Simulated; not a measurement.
**ZrH2 (triplet): correlated methods under varied settings at a displaced geometry (v1)**

Aim: run ZrH2 (triplet) at one geometry under a spread of methods and options, and see what each costs and gives.

Method: the settings change from run to run; program: unnamed code, Gaussian basis.

29 further runs of the same task are left out: 9 for a known fault of the program, 9 that didn't finish, 11 set aside as unsound or not needed. Runs told in other sessions of the task aren't counted.

**1. The system**

The geometry is a PBE0/def2-TZVP stationary point (not a proven minimum) with its atoms shifted at random (size 0.040 Å). No spin-orbit coupling is included. Elements past krypton take def2 core potentials.

3 atoms, charge 0, spin multiplicity 3.

Atoms are counted from 1 here; the program's logs count them from 0.

Bond lengths: Zr1–H2 1.975 Å, Zr1–H3 1.911 Å. Angles: H2–Zr1–H3 178.4°.

**2. MP2 on ROHF/def2-SVP**

File in.yaml:

```yaml
crystal:
  periodic: [false, false, false]
  atoms:
    - {symbol: Zr, position_ang: [-0.015433, -0.009008, 0.021640]}
    - {symbol: H, position_ang: [-0.016266, -0.025151, -1.952813]}
    - {symbol: H, position_ang: [0.031698, 0.034159, 1.931173]}
basis:
  gaussian: {orbitals: def2-SVP}
magnetization: {spin_polarized: false, initial_magnetization: 2}
correlation: {method: mp2, electrons: all}
output: {forces: true}
```

On the command line:

```
dft run in.yaml --threads 1 --pin off --events-out ev --progress --plain --max-ram 2393MiB
```

The log of the run:

```text
Functional definition: HF
  name "HF"
  cite "Fock, Z. Phys. 61, 126 (1930) doi:10.1007/BF01340294"
  parent pbe
  exchange = exact_x
  correlation = 0
436 factors; integrals over basis functions are off by at most 1.4e-3 eV
mean field evaluation 1: about -1292.1774 eV, gradient 1.3e1 eV
mean field evaluation 2: about -1292.1827 eV, gradient 1.3e1 eV
mean field evaluation 4: about -1293.6803 eV, gradient 1.3e0 eV
mean field evaluation 8: about -1293.8220 eV, gradient 6.7e-1 eV
mean field evaluation 16: about -1294.0155 eV, gradient 5.9e-1 eV
mean field evaluation 32: about -1294.7143 eV, gradient 1.2e0 eV
mean field evaluation 64: about -1294.6682 eV, gradient 3.3e0 eV
mean field evaluation 96: about -1294.6841 eV, gradient 3.1e0 eV
mean field evaluation 128: about -1293.8442 eV, gradient 3.8e-1 eV
mean field evaluation 160: about -1294.6113 eV, gradient 5.7e0 eV
mean field evaluation 192: about -1293.8927 eV, gradient 6.7e-1 eV
mean field evaluation 224: about -1294.0191 eV, gradient 4.6e-6 eV
mean field -1294.69199208 eV, -47.5790531352 hartree, gradient 2.9e-6 eV, S^2 2.000000; 15 other end points of the search recorded, 0 dependent functions left out
mean field evaluation 256: about -1293.7740 eV, gradient 8.9e-1 eV
mean field evaluation 288: about -1294.7914 eV, gradient 8.1e-2 eV
mean field evaluation 320: about -1293.9790 eV, gradient 1.8e0 eV
mean field evaluation 352: about -1294.2869 eV, gradient 1.3e0 eV
reference -1294.69199208 eV, -47.5790531352 hartree; 8, 6 occupied and 33, 35 virtual orbitals, 436 factors
second order -5.06354360 eV of doubles, -0.07128615 eV of singles
the calculation of the forces begins
Total energy: -1299.82682184 eV, -47.7677546482 hartree
Atom 0 at    -0.015433    -0.009008     0.021640 Å, force    -0.065753    -0.042944    -0.483733 eV/Å
Atom 1 at    -0.016266    -0.025151    -1.952813 Å, force     0.029119     0.019028     0.215558 eV/Å
Atom 2 at     0.031698     0.034159     1.931173 Å, force     0.036634     0.023916     0.268175 eV/Å
Dipole moment:    -0.020026    -0.011515     0.050084 e Å
```

Wall time 2.3 s (1 thread of Arm Neoverse V1, shared host).

**3. CCSD on ROHF/def2-SVP**

Edit in.yaml of step 2 so:

```diff
@@ -9,3 +9,3 @@
 magnetization: {spin_polarized: false, initial_magnetization: 2}
-correlation: {method: mp2, electrons: all}
+correlation: {method: ccsd, electrons: outside_noble_gas}
 output: {forces: true}
```

The command is unchanged.

The log of the run:

```text
Functional definition: HF
  name "HF"
  cite "Fock, Z. Phys. 61, 126 (1930) doi:10.1007/BF01340294"
  parent pbe
  exchange = exact_x
  correlation = 0
436 factors; integrals over basis functions are off by at most 1.4e-3 eV
mean field evaluation 1: about -1292.1774 eV, gradient 1.3e1 eV
mean field evaluation 2: about -1292.1827 eV, gradient 1.3e1 eV
mean field evaluation 4: about -1293.6803 eV, gradient 1.3e0 eV
mean field evaluation 8: about -1293.8220 eV, gradient 6.7e-1 eV
mean field evaluation 16: about -1294.0155 eV, gradient 5.9e-1 eV
mean field evaluation 32: about -1270.1362 eV, gradient 1.2e1 eV
mean field evaluation 64: about -1294.0191 eV, gradient 7.5e-4 eV
mean field evaluation 96: about -1294.6919 eV, gradient 6.5e-2 eV
mean field evaluation 128: about -1294.0191 eV, gradient 1.2e-2 eV
mean field evaluation 160: about -1294.6920 eV, gradient 1.4e-4 eV
mean field evaluation 192: about -1293.8473 eV, gradient 3.4e-1 eV
mean field evaluation 224: about -1294.6920 eV, gradient 1.5e-6 eV
mean field evaluation 256: about -1294.7179 eV, gradient 1.3e-1 eV
mean field evaluation 288: about -1293.6595 eV, gradient 7.8e0 eV
mean field evaluation 320: about -1293.8830 eV, gradient 2.5e-3 eV
mean field evaluation 352: about -1293.7880 eV, gradient 6.7e-1 eV
mean field evaluation 384: about -1293.8458 eV, gradient 1.4e-2 eV
mean field evaluation 416: about -1291.4535 eV, gradient 1.7e-1 eV
mean field evaluation 448: about -1291.1452 eV, gradient 8.0e-1 eV
mean field evaluation 480: about -1290.6351 eV, gradient 3.3e-3 eV
mean field evaluation 512: about -1294.6929 eV, gradient 2.5e-1 eV
mean field evaluation 544: about -1293.8830 eV, gradient 9.9e-4 eV
mean field evaluation 576: about -1293.8466 eV, gradient 8.9e-3 eV
mean field evaluation 608: about -1293.8456 eV, gradient 1.2e-1 eV
mean field evaluation 640: about -1294.0184 eV, gradient 5.4e-3 eV
mean field evaluation 672: about -1290.7868 eV, gradient 6.1e-2 eV
mean field evaluation 704: about -1290.7868 eV, gradient 8.9e-4 eV
mean field evaluation 736: about -1290.6321 eV, gradient 9.6e-1 eV
mean field evaluation 768: about -1291.4109 eV, gradient 1.9e0 eV
mean field evaluation 800: about -1289.8394 eV, gradient 8.0e-1 eV
mean field evaluation 832: about -1289.8034 eV, gradient 2.7e-3 eV
mean field evaluation 864: about -1289.7182 eV, gradient 1.3e-3 eV
mean field evaluation 896: about -1290.6351 eV, gradient 8.2e-3 eV
mean field evaluation 928: about -1294.6920 eV, gradient 3.2e-3 eV
mean field evaluation 960: about -1294.6920 eV, gradient 3.0e-2 eV
mean field evaluation 992: about -1293.0743 eV, gradient 5.6e0 eV
mean field evaluation 1024: about -1293.9526 eV, gradient 5.2e-1 eV
mean field evaluation 1056: about -1293.1990 eV, gradient 2.2e-2 eV
mean field evaluation 1088: about -1291.4396 eV, gradient 6.3e-3 eV
mean field evaluation 1120: about -1291.4483 eV, gradient 1.6e-1 eV
mean field evaluation 1152: about -1291.4563 eV, gradient 1.6e-2 eV
mean field evaluation 1184: about -1291.4379 eV, gradient 1.2e-1 eV
mean field -1294.69199208 eV, -47.5790531352 hartree, gradient 2.9e-6 eV, S^2 2.000000; 25 other end points of the search recorded, 0 dependent functions left out
mean field evaluation 1216: about -1294.7914 eV, gradient 8.1e-2 eV
mean field evaluation 1248: about -1294.1335 eV, gradient 1.7e-1 eV
mean field evaluation 1280: about -1294.1250 eV, gradient 1.3e0 eV
determinant -1294.69199208 eV, -47.5790531352 hartree, with singles and doubles -1296.77924967 eV, -47.6557584369 hartree
determinant -1294.01911868 eV, -47.5543254940 hartree, with singles and doubles -1296.13502417 eV, -47.6320835865 hartree
determinant -1294.01840738 eV, -47.5542993540 hartree, with singles and doubles -1296.13431116 eV, -47.6320573837 hartree
determinant -1293.88296220 eV, -47.5493218355 hartree, with singles and doubles -1296.03016817 eV, -47.6282301996 hartree
determinant -1293.84660968 eV, -47.5479859051 hartree, with singles and doubles -1295.98185830 eV, -47.6264548446 hartree
determinant -1293.84579687 eV, -47.5479560347 hartree, with singles and doubles -1295.98105200 eV, -47.6264252134 hartree
determinant -1293.46380786 eV, -47.5339181976 hartree, with singles and doubles -1295.74336665 eV, -47.6176904380 hartree
determinant -1293.19895741 eV, -47.5241851230 hartree, with singles and doubles -1295.48010979 eV, -47.6080159268 hartree
determinant -1291.45627209 eV, -47.4601426188 hartree, with singles and doubles -1293.51913211 eV, -47.5359513262 hartree
determinant -1291.45626072 eV, -47.4601422008 hartree, with singles and doubles -1293.51831830 eV, -47.5359214192 hartree
determinant -1291.43963286 eV, -47.4595311383 hartree, with singles and doubles -1293.50782045 eV, -47.5355356306 hartree
determinant -1291.43955612 eV, -47.4595283183 hartree, with singles and doubles -1293.50880361 eV, -47.5355717608 hartree
4 core orbitals not correlated: weight in the atoms' cores, before any rotation towards them, 0.999 or more for the frozen orbitals, at most 0.001 for the correlated occupied ones
reference -1294.69199208 eV, -47.5790531352 hartree; 4, 2 occupied and 33, 35 virtual orbitals, 436 factors
second order -1.58147752 eV of doubles, -0.01035462 eV of singles
cycle   1  -2.08736049 eV  change   -1.0e-4 eV  update   5.0e-4
cycle   2  -2.08750584 eV  change   -1.5e-4 eV  update   3.3e-4
cycle   3  -2.08755431 eV  change   -4.8e-5 eV  update   1.5e-4
cycle   4  -2.08755974 eV  change   -5.4e-6 eV  update   6.9e-5
cycle   5  -2.08759892 eV  change   -3.9e-5 eV  update   1.9e-5
cycle   6  -2.08761454 eV  change   -1.6e-5 eV  update   9.3e-6
cycle   7  -2.08761594 eV  change   -1.4e-6 eV  update   7.0e-6
cycle   8  -2.08760997 eV  change    6.0e-6 eV  update   4.9e-6
cycle   9  -2.08760914 eV  change    8.3e-7 eV  update   3.6e-6
cycle  10  -2.08761087 eV  change   -1.7e-6 eV  update   2.6e-6
cycle  11  -2.08761129 eV  change   -4.3e-7 eV  update   1.7e-6
cycle  12  -2.08761068 eV  change    6.1e-7 eV  update   8.7e-7
cycle  13  -2.08761064 eV  change    3.9e-8 eV  update   4.3e-7
cycle  14  -2.08761077 eV  change   -1.3e-7 eV  update   3.1e-7
cycle  15  -2.08761083 eV  change   -5.6e-8 eV  update   2.3e-7
cycle  16  -2.08761076 eV  change    6.7e-8 eV  update   1.6e-7
cycle  17  -2.08761071 eV  change    4.6e-8 eV  update   9.2e-8
cycle  18  -2.08761074 eV  change   -2.3e-8 eV  update   5.9e-8
cycle  19  -2.08761073 eV  change    1.7e-9 eV  update   4.4e-8
cycle  20  -2.08761076 eV  change   -2.4e-8 eV  update   3.6e-8
cycle  21  -2.08761075 eV  change    1.3e-8 eV  update   2.9e-8
cycle  22  -2.08761075 eV  change   -7.3e-9 eV  update   2.4e-8
cycle  23  -2.08761076 eV  change   -2.3e-9 eV  update   2.0e-8
cycle  24  -2.08761075 eV  change    1.1e-9 eV  update   1.8e-8
cycle  25  -2.08761075 eV  change    3.8e-9 eV  update   1.6e-8
cycle  26  -2.08761075 eV  change  -3.4e-10 eV  update   1.4e-8
cycle  27  -2.08761076 eV  change   -4.7e-9 eV  update   1.2e-8
cycle  28  -2.08761076 eV  change   4.1e-10 eV  update   1.1e-8
cycle  29  -2.08761075 eV  change    2.0e-9 eV  update   9.4e-9
cycle  30  -2.08761075 eV  change   -1.2e-9 eV  update   8.7e-9
cycle  31  -2.08761075 eV  change    3.8e-9 eV  update   7.1e-9
cycle  32  -2.08761075 eV  change   -2.5e-9 eV  update   7.4e-9
cycle  33  -2.08761076 eV  change   -3.0e-9 eV  update   6.3e-9
cycle  34  -2.08761076 eV  change  -6.3e-10 eV  update   5.5e-9
cycle  35  -2.08761076 eV  change  -3.4e-10 eV  update   5.3e-9
cycle  36  -2.08761076 eV  change    1.7e-9 eV  update   4.4e-9
cycle  37  -2.08761075 eV  change   3.9e-10 eV  update   4.3e-9
cycle   1  -2.08761057 eV  update   5.9e-8
cycle   2  -2.08761053 eV  change    5.0e-8 eV  update   2.3e-8
cycle   3  -2.08761051 eV  change    1.1e-8 eV  update   9.5e-9
cycle   4  -2.08761052 eV  change   -1.3e-9 eV  update   4.3e-9
cycle   5  -2.08761052 eV  change  -4.3e-10 eV  update   1.6e-9
cycle   6  -2.08761052 eV  change   1.0e-10 eV  update  8.1e-10
cycle   7  -2.08761052 eV  change   1.2e-10 eV  update  5.5e-10
the calculation of the forces begins
Total energy: -1296.77960260 eV, -47.6557714066 hartree
Atom 0 at    -0.015433    -0.009008     0.021640 Å, force    -0.073990    -0.048090    -0.514861 eV/Å
Atom 1 at    -0.016266    -0.025151    -1.952813 Å, force     0.029888     0.017623    -0.019499 eV/Å
Atom 2 at     0.031698     0.034159     1.931173 Å, force     0.044102     0.030467     0.534360 eV/Å
Dipole moment:    -0.018720    -0.010749     0.048696 e Å
```

It took 8 s on 1 thread of Arm Neoverse V1, shared host.

From the report: correlation -2.0876 eV; T1 0.014; largest double amplitude 0.04.

(Part 1 of 2 ends here.)
